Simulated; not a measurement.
# FH4N3W: single points with varied inputs

Aim: run FH4N3W under a spread of inputs, and see what each costs and gives.

Computed with an electronic-structure code, Gaussian basis. Level: the settings change from run to run.

**1. The molecule**

The geometry comes from an earlier relaxation with PBE0-D4 in a triple-zeta def2 set; it is a stationary point, not always the lowest conformer. W takes a core potential in def2 sets; no spin-orbit term is included.

SMILES `[NH]=[W](=[NH])([NH2])[F]`, 9 atoms, charge 0, spin multiplicity 1.

Atoms are counted from 1 here; the program's logs count them from 0.

Bond lengths: N1–W2 1.749 Å, N1–H6 1.007 Å, W2–N3 1.749 Å, W2–N4 1.943 Å, W2–F5 1.882 Å, N3–H7 1.007 Å, N4–H8 1.008 Å, N4–H9 1.008 Å. Angles: W2–N1–H6 156.8°, N1–W2–N3 113.5°, N1–W2–N4 106.4°, N1–W2–F5 109.2°, N3–W2–N4 106.4°, N3–W2–F5 109.2°, N4–W2–F5 112.2°, W2–N3–H7 156.8°, W2–N4–H8 123.1°, W2–N4–H9 123.1°, H8–N4–H9 111.5°.

**2. B3LYP/def2-SVPD**

This run has D3(BJ) dispersion, high accuracy.

in.yaml reads:

```yaml
crystal:
  periodic: [false, false, false]
  atoms:
    - {symbol: N, position_ang: [-0.797533, 1.559135, 0.193849]}
    - {symbol: W, position_ang: [0.117695, 0.217667, -0.455410]}
    - {symbol: N, position_ang: [1.749930, 0.122497, 0.165498]}
    - {symbol: N, position_ang: [-0.787550, -1.399181, 0.127573]}
    - {symbol: F, position_ang: [0.177568, 0.360912, -2.331435]}
    - {symbol: H, position_ang: [-0.965936, 2.384152, 0.746696]}
    - {symbol: H, position_ang: [2.552112, 0.400367, 0.707672]}
    - {symbol: H, position_ang: [-0.297525, -2.231979, 0.414680]}
    - {symbol: H, position_ang: [-1.748751, -1.413581, 0.430877]}
basis:
  gaussian: {orbitals: def2-SVPD}
hamiltonian: {xc: {name: B3LYP}, dispersion: d3bj}
accuracy: high
```

On the command line:

```bash
> dft run in.yaml --threads 4 --pin off --events-out ev --progress --plain --max-ram 10444MiB
```

The program printed:

```text
Functional definition: B3LYP
  name "B3LYP"
  cite "Stephens, Devlin, Chabalowski & Frisch, J. Phys. Chem. 98, 11623 (1994) doi:10.1021/j100096a001"
  cite "Becke, Phys. Rev. A 38, 3098 (1988) doi:10.1103/PhysRevA.38.3098"
  cite "Lee, Yang & Parr, Phys. Rev. B 37, 785 (1988) doi:10.1103/PhysRevB.37.785"
  cite "Vosko, Wilk & Nusair, Can. J. Phys. 58, 1200 (1980) doi:10.1139/p80-159"
  parameter a0 = 0.2
  parameter ax = 0.72
  parameter ac = 0.81
  exchange = (1 - a0 - ax)*slater_x + ax*b88_x + a0*exact_x
  correlation = (1 - ac)*vwn_rpa_c + ac*lyp_c
3113 factors; integrals over basis functions are off by at most 3.3e-9 eV
mean field evaluation 1: about -9053.0237 eV, gradient 1.1e2 eV
mean field evaluation 2: about -8913.1056 eV, gradient 2.6e2 eV
mean field evaluation 4: about -9075.9604 eV, gradient 2.1e1 eV
mean field evaluation 8: about -9076.8389 eV, gradient 7.6e-1 eV
mean field evaluation 16: about -9076.9761 eV, gradient 9.9e-4 eV
mean field -9076.97610510 eV, -333.5727192669 hartree, gradient 3.5e-8 eV, S^2 0.000000; 0 other end points of the search recorded, 0 dependent functions left out
reference -9076.97615163 eV, -333.5727209772 hartree; 24, 24 occupied and 126, 126 virtual orbitals, 3113 factors
Total energy: -9077.34446792 eV, -333.5862563509 hartree
```

Run time: 5.5 s. Hardware: 4 threads of Arm Neoverse V2, shared host; peak memory 0.76 GiB.

**3. r2SCAN0/def2-TZVPP**

Options: charge -1, multiplicity 2, restricted open-shell orbitals, D3(BJ) dispersion, high accuracy.

in.yaml, as its differences from that of step 2:

```diff
@@ -13,4 +13,7 @@
 basis:
-  gaussian: {orbitals: def2-SVPD}
-hamiltonian: {xc: {name: B3LYP}, dispersion: d3bj}
+  gaussian: {orbitals: def2-TZVPP}
+total_charge: -1
+magnetization: {spin_polarized: false, initial_magnetization: 1}
+hamiltonian: {xc: {name: r2SCAN0}, dispersion: d3bj}
 accuracy: high
+output: {forces: true}
```

The command is unchanged.

The program printed, cut to the lines that bear on the results:

```text
Warning: the engine holds no damping parameters fitted to this dispersion correction and functional, so the run takes those fitted to r2scan0 beside the three-body term, which d3bj leaves out (hamiltonian.dispersion, under Limitations)
Functional definition: r2SCAN0
  name "r2SCAN0"
  cite "Bursch, Neugebauer, Ehlert & Grimme, J. Chem. Phys. 156, 134105 (2022) doi:10.1063/5.0086040"
  cite "Furness, Kaplan, Ning, Perdew & Sun, J. Phys. Chem. Lett. 11, 8208 (2020) doi:10.1021/acs.jpclett.0c02405"
  cite "Furness, Kaplan, Ning, Perdew & Sun, J. Phys. Chem. Lett. 11, 9248 (2020) doi:10.1021/acs.jpclett.0c03077"
  parent r2scan
[...]
4058 factors; integrals over basis functions are off by at most 5.7e-8 eV
[...]
mean field -9078.48279243 eV, -333.6280890053 hartree, gradient 9.9e-8 eV, S^2 0.750000; 8 other end points of the search recorded, 0 dependent functions left out
[...]
reference -9078.48279566 eV, -333.6280891240 hartree; 25, 24 occupied and 211, 212 virtual orbitals, 4058 factors
Total energy: -9078.54827663 eV, -333.6304955050 hartree
Atom 0 at    -0.797533     1.559135     0.193849 Å, force    -2.365743     1.935838     0.571249 eV/Å
Atom 1 at     0.117695     0.217667    -0.455410 Å, force     0.828024     1.459874     0.318092 eV/Å
Atom 2 at     1.749930     0.122497     0.165498 Å, force     2.888939    -1.027699     0.512222 eV/Å
Atom 3 at    -0.787550    -1.399181     0.127573 Å, force    -1.446508    -2.584404     0.985544 eV/Å
Atom 4 at     0.177568     0.360912    -2.331435 Å, force     0.156191     0.319798    -2.162083 eV/Å
Atom 5 at    -0.965936     2.384152     0.746696 Å, force     0.149455    -0.298719    -0.150651 eV/Å
Atom 6 at     2.552112     0.400367     0.707672 Å, force    -0.335452    -0.025305    -0.145073 eV/Å
Atom 7 at    -0.297525    -2.231979     0.414680 Å, force    -0.227582     0.273928     0.038434 eV/Å
Atom 8 at    -1.748751    -1.413581     0.430877 Å, force     0.352677    -0.053311     0.032266 eV/Å
Dipole moment:    -0.052117    -0.099092     0.349593 e Å
```

It took 89 s on 4 threads of Arm Neoverse V2, shared host; peak memory 2.1 GiB.

Largest force 3.121 eV/Å.

**4. r2SCAN/x2c-TZVPPall**

Options: charge -1, multiplicity 2, atoms shaken by 0.08 Å, D3(BJ) dispersion, relativity set to scalar.

in.yaml reads:

```yaml
crystal:
  periodic: [false, false, false]
  atoms:
    - {symbol: N, position_ang: [-0.706756, 1.765736, 0.352778]}
    - {symbol: W, position_ang: [0.226851, 0.180595, -0.530882]}
    - {symbol: N, position_ang: [1.712233, 0.065189, 0.107733]}
    - {symbol: N, position_ang: [-0.891943, -1.389840, 0.089296]}
    - {symbol: F, position_ang: [0.275817, 0.352529, -2.291247]}
    - {symbol: H, position_ang: [-1.028306, 2.308053, 0.714881]}
    - {symbol: H, position_ang: [2.615944, 0.383045, 0.677539]}
    - {symbol: H, position_ang: [-0.321595, -2.184371, 0.486786]}
    - {symbol: H, position_ang: [-1.799084, -1.315709, 0.482037]}
basis:
  gaussian: {orbitals: x2c-TZVPPall}
total_charge: -1
magnetization: {spin_polarized: true, initial_magnetization: 1}
hamiltonian: {xc: {name: r2SCAN}, dispersion: d3bj, pseudopotentials: {relativity: scalar}}
output: {forces: true}
```

Launched as before.

The program printed, cut to the lines that bear on the results:

```text
Warning: the engine holds no damping parameters fitted to this dispersion correction and functional, so the run takes those fitted to r2scan beside the three-body term, which d3bj leaves out (hamiltonian.dispersion, under Limitations)
Functional definition: r2SCAN
  name "r2SCAN"
  cite "Furness, Kaplan, Ning, Perdew & Sun, J. Phys. Chem. Lett. 11, 8208 (2020) doi:10.1021/acs.jpclett.0c02405"
  cite "Furness, Kaplan, Ning, Perdew & Sun, J. Phys. Chem. Lett. 11, 9248 (2020) doi:10.1021/acs.jpclett.0c03077"
  parent r2scan
[...]
1648 factors; their error is unknown
[...]
mean field -446602.23106667 eV, -16412.3292738354 hartree, gradient 1.4e-5 eV, S^2 0.756466; 6 other end points of the search recorded, 0 dependent functions left out
[...]
reference -446602.23110436 eV, -16412.3292752203 hartree; 55, 54 occupied and 222, 223 virtual orbitals, 1648 factors
Total energy: -446602.28537150 eV, -16412.3312695010 hartree
Relativity: scalar
Atom 0 at    -0.706756     1.765736     0.352778 Å, force    16.790658   -29.277644   -19.745423 eV/Å
Atom 1 at     0.226851     0.180595    -0.530882 Å, force   -10.067175     3.540203     3.632377 eV/Å
Atom 2 at     1.712233     0.065189     0.107733 Å, force    11.106422     0.296850     4.489321 eV/Å
Atom 3 at    -0.891943    -1.389840     0.089296 Å, force     2.105362    -0.988702    -0.075413 eV/Å
Atom 4 at     0.275817     0.352529    -2.291247 Å, force     0.329060     0.707987    -4.720751 eV/Å
Atom 5 at    -1.028306     2.308053     0.714881 Å, force   -15.345366    25.493941    17.397380 eV/Å
Atom 6 at     2.615944     0.383045     0.677539 Å, force    -2.622286    -1.068597    -1.367093 eV/Å
Atom 7 at    -0.321595    -2.184371     0.486786 Å, force    -1.365904     1.212479    -0.694508 eV/Å
Atom 8 at    -1.799084    -1.315709     0.482037 Å, force    -0.930770     0.083483     1.084109 eV/Å
Dipole moment:     0.354316    -0.306623     0.003511 e Å
```

It took 33 s on 4 threads of Arm Neoverse V2, shared host; peak memory 0.84 GiB.

Largest force 39.102 eV/Å, ⟨S²⟩ 0.756.

**5. B3LYP5/def2-mTZVPP**

This run has atoms shaken by 0.03 Å, high accuracy.

in.yaml reads:

```yaml
crystal:
  periodic: [false, false, false]
  atoms:
    - {symbol: N, position_ang: [-0.799610, 1.546013, 0.223035]}
    - {symbol: W, position_ang: [0.083392, 0.217755, -0.496367]}
    - {symbol: N, position_ang: [1.779180, 0.078628, 0.112407]}
    - {symbol: N, position_ang: [-0.700267, -1.379969, 0.145441]}
    - {symbol: F, position_ang: [0.139552, 0.404258, -2.314289]}
    - {symbol: H, position_ang: [-0.924305, 2.402470, 0.711502]}
    - {symbol: H, position_ang: [2.538484, 0.434674, 0.757687]}
    - {symbol: H, position_ang: [-0.333098, -2.237831, 0.429590]}
    - {symbol: H, position_ang: [-1.722417, -1.403732, 0.432186]}
basis:
  gaussian: {orbitals: def2-mTZVPP}
hamiltonian: {xc: {name: B3LYP5}}
accuracy: high
output: {forces: true}
```

Same command.

The program printed, cut to the lines that bear on the results:

```text
Functional definition: B3LYP5
  name "B3LYP5"
  cite "Stephens, Devlin, Chabalowski & Frisch, J. Phys. Chem. 98, 11623 (1994) doi:10.1021/j100096a001"
  cite "Becke, Phys. Rev. A 38, 3098 (1988) doi:10.1103/PhysRevA.38.3098"
  cite "Lee, Yang & Parr, Phys. Rev. B 37, 785 (1988) doi:10.1103/PhysRevB.37.785"
  cite "Vosko, Wilk & Nusair, Can. J. Phys. 58, 1200 (1980) doi:10.1139/p80-159"
[...]
3041 factors; integrals over basis functions are off by at most 2.2e-8 eV
[...]
mean field -9079.34259795 eV, -333.6596862753 hartree, gradient 5.5e-8 eV, S^2 0.000000; 0 other end points of the search recorded, 0 dependent functions left out
[...]
reference -9079.34263780 eV, -333.6596877398 hartree; 24, 24 occupied and 128, 128 virtual orbitals, 3041 factors
Total energy: -9079.34263780 eV, -333.6596877398 hartree
Atom 0 at    -0.799610     1.546013     0.223035 Å, force    -0.423111     0.141420    -0.178105 eV/Å
Atom 1 at     0.083392     0.217755    -0.496367 Å, force     3.125425     0.502667     2.534452 eV/Å
Atom 2 at     1.779180     0.078628     0.112407 Å, force     0.156152     0.809867     0.454612 eV/Å
Atom 3 at    -0.700267    -1.379969     0.145441 Å, force    -4.143251    -0.496423     0.672024 eV/Å
Atom 4 at     0.139552     0.404258    -2.314289 Å, force    -0.045601     0.199202    -2.573030 eV/Å
Atom 5 at    -0.924305     2.402470     0.711502 Å, force    -0.146919     0.560163     0.411658 eV/Å
Atom 6 at     2.538484     0.434674     0.757687 Å, force    -1.361193    -0.574275    -1.122979 eV/Å
Atom 7 at    -0.333098    -2.237831     0.429590 Å, force     1.188311    -1.382076     0.373309 eV/Å
Atom 8 at    -1.722417    -1.403732     0.432186 Å, force     1.650186     0.239455    -0.571940 eV/Å
Dipole moment:    -0.209747    -0.179180     0.502932 e Å
```

Run time: 6.5 s. Hardware: 4 threads of Arm Neoverse V2, shared host; peak memory 0.74 GiB.

Largest force 4.227 eV/Å, dipole 2.76 D.

**6. BLYP/def2-mTZVP**

Options: charge +1, multiplicity 2, coordinates scaled by 1.12, density fitting with def2-universal-jkfit, relativity set to scalar, high accuracy.

in.yaml reads:

```yaml
crystal:
  periodic: [false, false, false]
  atoms:
    - {symbol: N, position_ang: [-0.893237, 1.746232, 0.217111]}
    - {symbol: W, position_ang: [0.131818, 0.243787, -0.510059]}
    - {symbol: N, position_ang: [1.959921, 0.137196, 0.185358]}
    - {symbol: N, position_ang: [-0.882056, -1.567082, 0.142881]}
    - {symbol: F, position_ang: [0.198876, 0.404222, -2.611207]}
    - {symbol: H, position_ang: [-1.081848, 2.670251, 0.836299]}
    - {symbol: H, position_ang: [2.858365, 0.448411, 0.792592]}
    - {symbol: H, position_ang: [-0.333228, -2.499816, 0.464442]}
    - {symbol: H, position_ang: [-1.958601, -1.583211, 0.482582]}
basis:
  gaussian: {orbitals: def2-mTZVP, fitting: {mean_field: def2-universal-jkfit}}
total_charge: 1
magnetization: {spin_polarized: true, initial_magnetization: 1}
hamiltonian: {xc: {name: BLYP}, pseudopotentials: {relativity: scalar}}
accuracy: high
output: {forces: true}
```

The command is unchanged.

The program printed, cut to the lines that bear on the results:

```text
Functional definition: BLYP
  name "BLYP"
  cite "Becke, Phys. Rev. A 38, 3098 (1988) doi:10.1103/PhysRevA.38.3098"
  cite "Lee, Yang & Parr, Phys. Rev. B 37, 785 (1988) doi:10.1103/PhysRevB.37.785"
[...]
607 factors; integrals over basis functions are off by at most 1.6e0 eV
[...]
mean field -9075.32465511 eV, -333.5120295991 hartree, gradient 4.2e-8 eV, S^2 0.797712; 10 other end points of the search recorded, 0 dependent functions left out
[...]
reference -9075.32471628 eV, -333.5120318473 hartree; 24, 23 occupied and 100, 101 virtual orbitals, 607 factors
Total energy: -9075.32471628 eV, -333.5120318473 hartree
Relativity: scalar
Atom 0 at    -0.893237     1.746232     0.217111 Å, force     1.631972    -2.002402    -0.328911 eV/Å
Atom 1 at     0.131818     0.243787    -0.510059 Å, force     1.343368     2.375836     0.380310 eV/Å
Atom 2 at     1.959921     0.137196     0.185358 Å, force    -2.562928     0.364302    -0.281540 eV/Å
Atom 3 at    -0.882056    -1.567082     0.142881 Å, force     0.088603     0.123586     1.710457 eV/Å
Atom 4 at     0.198876     0.404222    -2.611207 Å, force    -0.092256    -0.237433     3.729763 eV/Å
Atom 5 at    -1.081848     2.670251     0.836299 Å, force     0.682612    -2.308724    -1.567846 eV/Å
Atom 6 at     2.858365     0.448411     0.792592 Å, force    -2.354445    -0.596546    -1.534506 eV/Å
Atom 7 at    -0.333228    -2.499816     0.464442 Å, force    -1.504847     2.345530    -1.030011 eV/Å
Atom 8 at    -1.958601    -1.583211     0.482582 Å, force     2.767920    -0.064149    -1.077716 eV/Å
Dipole moment:    -0.167060    -0.319312     1.181097 e Å
```

Wall time 8 s (4 threads of Arm Neoverse V2, shared host).

Largest force 3.738 eV/Å, ⟨S²⟩ 0.798.

**7. PBE0-DH/def2-TZVP**

Options: a point charge of 1.00 e beside it.

in.yaml reads:

```yaml
crystal:
  periodic: [false, false, false]
  atoms:
    - {symbol: N, position_ang: [-0.797533, 1.559135, 0.193849]}
    - {symbol: W, position_ang: [0.117695, 0.217667, -0.455410]}
    - {symbol: N, position_ang: [1.749930, 0.122497, 0.165498]}
    - {symbol: N, position_ang: [-0.787550, -1.399181, 0.127573]}
    - {symbol: F, position_ang: [0.177568, 0.360912, -2.331435]}
    - {symbol: H, position_ang: [-0.965936, 2.384152, 0.746696]}
    - {symbol: H, position_ang: [2.552112, 0.400367, 0.707672]}
    - {symbol: H, position_ang: [-0.297525, -2.231979, 0.414680]}
    - {symbol: H, position_ang: [-1.748751, -1.413581, 0.430877]}
basis:
  gaussian: {orbitals: def2-TZVP, point_charges: [{charge: 1.00, position_ang: [7.390, 0.746, 0.635]}]}
hamiltonian: {xc: {name: PBE0-DH}}
output: {forces: true}
```

Same command.

The program printed, cut to the lines that bear on the results:

```text
Functional definition: PBE0-DH
  name "PBE0-DH"
  cite "Brémond & Adamo, J. Chem. Phys. 135, 024106 (2011) doi:10.1063/1.3604569"
  cite "Perdew, Burke & Ernzerhof, Phys. Rev. Lett. 77, 3865 (1996) doi:10.1103/PhysRevLett.77.3865"
[...]
1375 factors; integrals over basis functions are off by at most 1.2e-3 eV
[...]
mean field -9069.28019260 eV, -333.2898996992 hartree, gradient 2.4e-6 eV, S^2 0.000000; 0 other end points of the search recorded, 0 dependent functions left out
4 core orbitals not correlated: weight in the atoms' cores, before any rotation towards them, 1.000 or more for the frozen orbitals, at most 0.000 for the correlated occupied ones
reference -9069.28021158 eV, -333.2899003967 hartree; 20, 20 occupied and 164, 164 virtual orbitals, 1375 factors
second order -44.93715262 eV of doubles, -0.00000000 eV of singles
[...]
Total energy: -9074.89735566 eV, -333.4963266341 hartree
Atom 0 at    -0.797533     1.559135     0.193849 Å, force     0.256003    -0.133350    -0.017625 eV/Å
Atom 1 at     0.117695     0.217667    -0.455410 Å, force    -0.639348    -0.032714    -0.179151 eV/Å
Atom 2 at     1.749930     0.122497     0.165498 Å, force     0.581007     0.045756     0.149088 eV/Å
Atom 3 at    -0.787550    -1.399181     0.127573 Å, force     0.081233     0.145003     0.029451 eV/Å
Atom 4 at     0.177568     0.360912    -2.331435 Å, force     0.034925    -0.000469     0.248174 eV/Å
Atom 5 at    -0.965936     2.384152     0.746696 Å, force    -0.062768    -0.078556    -0.075078 eV/Å
Atom 6 at     2.552112     0.400367     0.707672 Å, force    -0.272726    -0.031889    -0.032035 eV/Å
Atom 7 at    -0.297525    -2.231979     0.414680 Å, force    -0.080357     0.091304    -0.059467 eV/Å
Atom 8 at    -1.748751    -1.413581     0.430877 Å, force     0.097476    -0.001990    -0.035301 eV/Å
Dipole moment:    -0.293413    -0.167583     0.585311 e Å
```

It took 8.5 s on 4 threads of Arm Neoverse V2, shared host; peak memory 0.63 GiB.

Largest force 0.665 eV/Å, dipole 3.25 D.

**8. The runs in one table**

| level | charge | multiplicity | geometry | functions | energy (eV) | time |
| --- | --- | --- | --- | --- | --- | --- |
| B3LYP/def2-SVPD | 0 | 1 | relaxed | 150 | -9077.344 | 5.5 s |
| r2SCAN0/def2-TZVPP | -1 | 2 | relaxed | 236 | -9078.548 | 89 s |
| r2SCAN/x2c-TZVPPall | -1 | 2 | shaken | 277 | -446602.285 | 33 s |
| B3LYP5/def2-mTZVPP | 0 | 1 | shaken | 152 | -9079.343 | 6.5 s |
| BLYP/def2-mTZVP | 1 | 2 | scaled | 124 | -9075.325 | 8 s |
| PBE0-DH/def2-TZVP | 0 | 1 | relaxed, point charge | 188 | -9074.897 | 8.5 s |

**9. What came out**

| quantity | value |
| --- | --- |
| runs | 6 |
| quickest | B3LYP/def2-SVPD, 5.5 s |
| slowest | r2SCAN0/def2-TZVPP, 89 s |

**Reading.** The runs differ in state or geometry as well as level, so their energies can't be set against each other. Run time spans a factor of 16, from B3LYP/def2-SVPD to r2SCAN0/def2-TZVPP. The jobs differ in tasks and options as well as level.
